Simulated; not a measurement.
# MgI2: response to a stretch of c alone, part 3 of 3

A series on MgI2: a stretch of c alone, -4.5 to +4.5 %; the rest of the cell is held and the atoms relax. Wanted: energy, stress and any gap along the series.

DFT PBE, scalar-relativistic, plane waves, PAW. The steps go on from the part before.

### 14 At +4.5 %

input.yaml reads:

```yaml
crystal:
  lattice:
    - [4.2076333823, 0.0, 0.0]
    - [-2.1038166912, 3.6439173989, 0.0]
    - [0.0, 0.0, 8.2282361101]
  atoms:
    - { symbol: Mg, position: [0.0, 0.0, 0.0] }
    - { symbol: I, position: [0.3333333333, 0.6666666667, 0.793609545] }
    - { symbol: I, position: [0.6666666667, 0.3333333333, 0.206390455] }
basis:
  ecutwfc: 420
kpoints:
  mp_grid: { grid: [6, 6, 4] }
hamiltonian:
  xc: pbe
scf:
  occupations: { method: gaussian, width: 0.02 }
output:
  forces: true
  stress: true
  eigenvalues: true
relax:
  adjacent_minimum: "off"
  f_tol: 0.008
  max_steps: 40
```

The run is started by

```console
$ dft run input.yaml --threads 1 --pin off --max-ram 2560MiB --backend cpu --events-out ev --progress --plain --runs-dir out
```

Log, shortened:

```text
Warning: output.stress: scf.convergence.dr2_threshold = 6.4e-8 eV (the default of a walk held to its f_tol) is looser than the 3e-10 eV advised for a printed stress (1e-10 eV for each atom of the cell: 3). What an SCF threshold leaves in a stress goes as its square root, and in the free [...]
Warning: RAYON_NUM_THREADS=1 ignored (pool sized by the plan → 1); use --threads N
[...]
Pseudopotentials: kind: paw
Pseudopotential: Mg, paw, valence charge 10, recommended cutoff 420 eV (normal), Mg.paw
Pseudopotential: I, paw, valence charge 17, recommended cutoff 420 eV (normal), I.paw
[...]
       -0.019197       0.000000       0.000000
       -0.000000      -0.019197       0.000000
        0.000000       0.000000      -0.051936
  P = ⅓ Tr σ = -0.0301 GPa (-0.301 kbar)
--- Band table (eV; the first three rows and the last of 24) ---
[... band rows left out ...]
[...]
--- Relaxed structure (4 steps of the walk, 4 accepted, 0 SCFs on fresh bases) ---
  F+E_penalty+E_count = -16952.82156243 eV   max|allowed force component| = 1.961e-3 eV/Å
  atoms:
    - { symbol: Mg, position: [5.803201628878892e-35, 2.642664107791213e-35, 0.0] }
    - { symbol: I, position: [0.33333333333333326, 0.6666666666666666, 0.7965578133987214] }
    - { symbol: I, position: [0.6666666666666666, 0.3333333333333333, 0.20344218660127872] }
```

Wall time 15 s (1 thread of Arm Neoverse V2, shared host); peak memory 0.39 GiB.

The steps of the relaxation:

```
step  E - E(step 1) (eV/cell)  largest force component (eV/Å)
   1                   0.0000                          0.1146
   2                  -0.0019                          0.0668
   3                  -0.0028                          0.0019
   4                  -0.0028                          0.0020
```

Step 1 is the start.

### 15 The gap over the whole zone at +4.5 %

input.yaml reads:

```yaml
crystal:
  lattice:
    - [4.2076333823, 0.0, 0.0]
    - [-2.1038166912, 3.6439173989, 0.0]
    - [0.0, 0.0, 8.2282361101]
  atoms:
    - { symbol: Mg, position: [0.0, 0.0, 0.0] }
    - { symbol: I, position: [0.3333333333, 0.6666666667, 0.7965578134] }
    - { symbol: I, position: [0.6666666667, 0.3333333333, 0.2034421866] }
basis:
  ecutwfc: 420
kpoints:
  mp_grid: { grid: [6, 6, 4] }
  band_path: { path: [VBM, CBM], npoints: 2 }
hamiltonian:
  xc: pbe
scf:
  occupations: { method: gaussian, width: 0.02 }
output:
  forces: true
  stress: true
  eigenvalues: true
checkpoint:
  read: start.run
  write: ck
  compress: false
  write_wavefunctions: false
  write_every: 100000
```

The run is started by

```console
$ dft run input.yaml --threads 1 --pin off --max-ram 2560MiB --backend cpu --events-out ev --progress --plain --runs-dir out
```

Log:

```text
Warning: RAYON_NUM_THREADS=1 ignored (pool sized by the plan → 1); use --threads N
[... 9 set-up lines as earlier in the session ...]
Crystal: 3 atoms, lattice volume = 126.158 Å³
Basis set: ecut = 420 eV, 2445 PW (Γ), exchange–correlation on 60×60×120 points (8 copies of the dense FFT grid, shifted against one another)
Bands: 27, of which v1, the nominal top of the filled ones, is band 22 counted from 1 (21 counted from 0)
[... 1 set-up line as earlier in the session ...]
Space group: P-3m1 (ITA 164), of the structure as read, at distance tolerance 5.0e-5 Å
k-points: 24 of 144
[... 8 set-up lines as earlier in the session ...]
iter 1 solved again at ethr=1.08e-6 eV; its pass at ethr=3.10e-3 eV (dr2=4.76e-4 eV) is discarded
SCF iter   1: F=—  HF=-16952.821564 eV  |F-HF|=—  |Δ(HF+E_count)|=         —  Δρ=2.18e-6  dr2=1.01e-8  ethr=1.08e-6  ⟨swp⟩=3.0  Hψ=4854  notcnv=0
eigensolver tolerance schedule: the retry pair's looser diagonalisation over-reported the residual by 46942.74 of it (diagonalisation noise at an unbounded share of the residual, at the tolerance the schedule requests for it); recorded, not acted on — ethr = c·dr2/N_el stays at c = 1.0e-1
preconditioner: auto → Resta (q_TF=auto, 2.289 Å⁻¹)  ε∞=2.7  [insulator: Δε(μ)=3.633 eV  Ē_g=10.003 eV  σ=0.020 eV  W_gap=1.00  n_scr=22 (ndim 8)  ℏωp=13.2 eV  f_vac=0.249  D(μ)=0.00/eV (n_scr^D=0)  ε∞_Penn≈2.7]
SCF iter   2: F=—  HF=-16952.821562 eV  |F-HF|=—  |Δ(HF+E_count)|=   1.61e-6  Δρ=1.28e-6  dr2=4.42e-9  ethr=2.31e-11  ⟨swp⟩=8.6  Hψ=3248  notcnv=0
SCF iter   3: F=-16952.821562 eV  HF=-16952.821562 eV  |F-HF|=1.40e-9  |Δ(HF+E_count)|=   1.75e-9  Δρ=7.67e-7  dr2=1.55e-9  ethr=1.00e-11  ⟨swp⟩=2.1  Hψ=1638  notcnv=0
SCF 1 converged in 3 iterations: F = -16952.821562 eV  dr2 = 1.55e-9
NSCF: frozen V_eff on 34 k-points
NSCF: frozen V_eff on 34 k-points
NSCF: frozen V_eff on 34 k-points
NSCF: frozen V_eff on 34 k-points
NSCF: frozen V_eff on 7 k-points
NSCF: frozen V_eff on 11 k-points
NSCF: frozen V_eff on 11 k-points
NSCF: frozen V_eff on 7 k-points
NSCF: frozen V_eff on 7 k-points
NSCF: frozen V_eff on 3 k-points
SCF converged after 3 iterations
Free energy (F): -16952.821562 eV
Harris-Foulkes:  -16952.821562 eV  (|F-HF|=1.40e-9)
Internal energy: -16952.821562 eV  (E = F + TS)
E sigma→0 (E₀):  -16952.821562 eV
Fermi energy:    4.477313 eV
--- Per-component energies (eV) ---
  E_band       = -1215.666111
  E_kinetic    = 452.999948
  E_local      = -7193.211460  (includes V_loc(G=0)·N_el)
  E_nonlocal   = -85.671827
  E_hartree    = 3384.145344
  E_xc         = -284.714428
  E_vxc        = -294.055962  (∫ρ·V_xc dr)
  E_paw        = -9926.406538  (= ΣΔE_a)
  E_vpaw       = -864.016619  (= ΣTr[D̂ρ^β])
  E_aug_tail   = -0.000015  (compensation charges beyond the density's cutoff)
  E_ewald      = -3299.962587
  E_smearing   = -0.000000  (= −TS)
  E_closure    = 0.000000  (closes the sum)
  Σ components = -16952.821562   (vs F -16952.821562, Δ=0.00e0)
--- Forces (eV/Å), atoms counted from 1 ---
  atom   1  Mg    -0.00000000    -0.00000000     0.00000000
  atom   2  I      0.00000000    -0.00000000     0.00196611
  atom   3  I     -0.00000000     0.00000000    -0.00196611
  max |Σ_I F_I| component: 1.16e-18 eV/Å
--- Stress (GPa, compression-positive) ---
       -0.019211      -0.000000       0.000000
       -0.000000      -0.019211       0.000000
        0.000000       0.000000      -0.051942
  P = ⅓ Tr σ = -0.0301 GPa (-0.301 kbar)
--- Band table (eV; the first three rows and the last of 24) ---
  k-point 0: bands = ["-72.5085", "-40.8100", "-40.8100", "-40.8098", "-40.8098", "-40.7963", "-40.7963", "-40.7960", "-40.7960", "-40.7902", "-40.7901", "-39.2616", "-39.2608", "-39.2608", "-9.0746", "-8.5579", "-0.2708", "2.2757", "2.3850", "2.3850", "2.6606", "2.6606", "6.4089", "7.5798", "9.3524", "9.3793", "9.3793"]
  k-point 1: bands = ["-72.5085", "-40.8100", "-40.8100", "-40.8098", "-40.8098", "-40.7963", "-40.7963", "-40.7960", "-40.7960", "-40.7902", "-40.7901", "-39.2616", "-39.2608", "-39.2608", "-9.0690", "-8.5655", "-0.1973", "2.0934", "2.3885", "2.3885", "2.6569", "2.6569", "6.6747", "7.5742", "9.3666", "9.3666", "9.3742"]
  k-point 2: bands = ["-72.5085", "-40.8100", "-40.8100", "-40.8098", "-40.8098", "-40.7963", "-40.7963", "-40.7960", "-40.7960", "-40.7902", "-40.7901", "-39.2616", "-39.2608", "-39.2608", "-9.0632", "-8.5731", "-0.1150", "1.9121", "2.3921", "2.3921", "2.6530", "2.6530", "6.9584", "7.5564", "9.3541", "9.3541", "9.4097"]
  k-point 23: bands = ["-72.5084", "-40.8095", "-40.8094", "-40.8094", "-40.8094", "-40.7965", "-40.7964", "-40.7964", "-40.7960", "-40.7898", "-40.7898", "-39.2615", "-39.2615", "-39.2612", "-8.3321", "-8.3321", "-0.3216", "0.3378", "0.3378", "0.8477", "2.0316", "2.0316", "7.2150", "8.8615", "8.8615", "10.3490", "10.9462"]
```

Run time: 15 s. Hardware: 1 thread of Arm Neoverse V2, shared host; peak memory 0.37 GiB.

Valence top (0.000, 0.000, 0.000), conduction bottom (0.000, 0.500, 0.500) in fractional k; the gap is 3.633 eV.

### 16 Energy, stress and gap against strain

Lengths are those of the vectors of the cell that was run; stresses in GPa:

| strain (%) | ΔE (meV/atom) | a (Å) | b (Å) | c (Å) | σxx | σyy | σzz | gap (eV) |
| --- | --- | --- | --- | --- | --- | --- | --- | --- |
| -4.5 | 0.5 | 4.208 | 4.208 | 7.520 | 0.03 | 0.03 | 0.11 | 3.62 i |
| -3.0 | 0.2 | 4.208 | 4.208 | 7.638 | 0.01 | 0.01 | 0.05 | 3.62 i |
| -1.5 | 0.0 | 4.208 | 4.208 | 7.756 | 0.00 | 0.00 | 0.01 | 3.62 i |
| +0.0 | 0.0 | 4.208 | 4.208 | 7.874 | 0.00 | 0.00 | 0.00 | 3.63 i |
| +1.5 | 0.1 | 4.208 | 4.208 | 7.992 | -0.01 | -0.01 | -0.03 | 3.63 i |
| +3.0 | 0.2 | 4.208 | 4.208 | 8.110 | -0.02 | -0.02 | -0.04 | 3.63 i |
| +4.5 | 0.3 | 4.208 | 4.208 | 8.228 | -0.02 | -0.02 | -0.05 | 3.63 i |

ΔE is over the unstrained cell. Stress in GPa, positive in compression, on the Cartesian axes of the input. Gaps are Kohn-Sham gaps over the whole zone (d direct, i indirect).

### 17 Summary of results

The summary covers parts 1 to 3.

| quantity | value |
| --- | --- |
| largest energy cost | 0.5 meV/atom at -4.5 % |
| (1/V) d²E/dε² at zero strain, cubic fit | 2 GPa |
| gap shift, negative and positive side | +3, +1 meV per % |

In words: From the curvature follows the elastic constant along c at held a and b: 2 GPa. The gap runs from 3.62 eV at -4.5 % through 3.63 eV at +4.5 %. These runs have no spin-orbit coupling; with I it would split and shift bands. Layers here are held mostly by dispersion, which this level lacks, so their spacing and the stiffness across them are unreliable there.
